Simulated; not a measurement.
What does this script print? It uses the program's Python interface.

Contents of `input.yaml`:
```yaml
crystal:
  lattice:
    - [3.928474, 0.0, 0.0]
    - [0.0, 3.928474, 0.0]
    - [0.0, 0.0, 5.614813]
  atoms:
    - { symbol: "Y", position: [0.0, 0.0, 0.0] }
    - { symbol: Bi, position: [0.5, 0.5, 0.5] }
    - { symbol: O, position: [0.0, 0.5, 0.745628] }
    - { symbol: O, position: [0.5, 0.0, 0.254372] }
    - { symbol: F, position: [0.0, 0.5, 0.219615] }
    - { symbol: F, position: [0.5, 0.0, 0.780385] }
kpoints:
  mp_grid: { grid: [4, 4, 3] }
hamiltonian:
  xc: lda
scf:
  occupations: { method: fixed }
basis:
  ecutwfc: "16 Ha"
output:
  forces: true
  stress: true
  eigenvalues: true
relax:
  f_tol: 0.01
```

The script, `run_convert.py`:
```python
"""Turn an input file for YBiO2F2 into a chain of calls."""

import dft as az

model = az.Calculation.from_yaml("input.yaml")
print(model.to_python())
```

`python run_convert.py` gives:
```text
(
    az.Lattice.of(((3.928474, 0.0, 0.0), (0.0, 3.928474, 0.0), (0.0, 0.0, 5.614813)))
    .atom("Y", (0.0, 0.0, 0.0))
    .atom("Bi", (0.5, 0.5, 0.5))
    .atom("O", (0.0, 0.5, 0.745628))
    .atom("O", (0.5, 0.0, 0.254372))
    .atom("F", (0.0, 0.5, 0.219615))
    .atom("F", (0.5, 0.0, 0.780385))
    .calculation()
    .basis(cutoff=435.382179935808)
    .kpoints(4, 4, 3)
    .functional("lda")
    .occupations(method="fixed")
    .relax(force_tolerance=0.01)
    .forces()
    .stress()
    .band_table(publish=True)
)
```

The input is only written out: it wasn't run, and its settings aren't tested. The structure comes from a database and needn't be a stable phase.

Time and hardware: the run behind this (6 atoms in its input) took 0.4 s on one thread of Arm Neoverse V1. The host was shared with other jobs. The program was a development build.
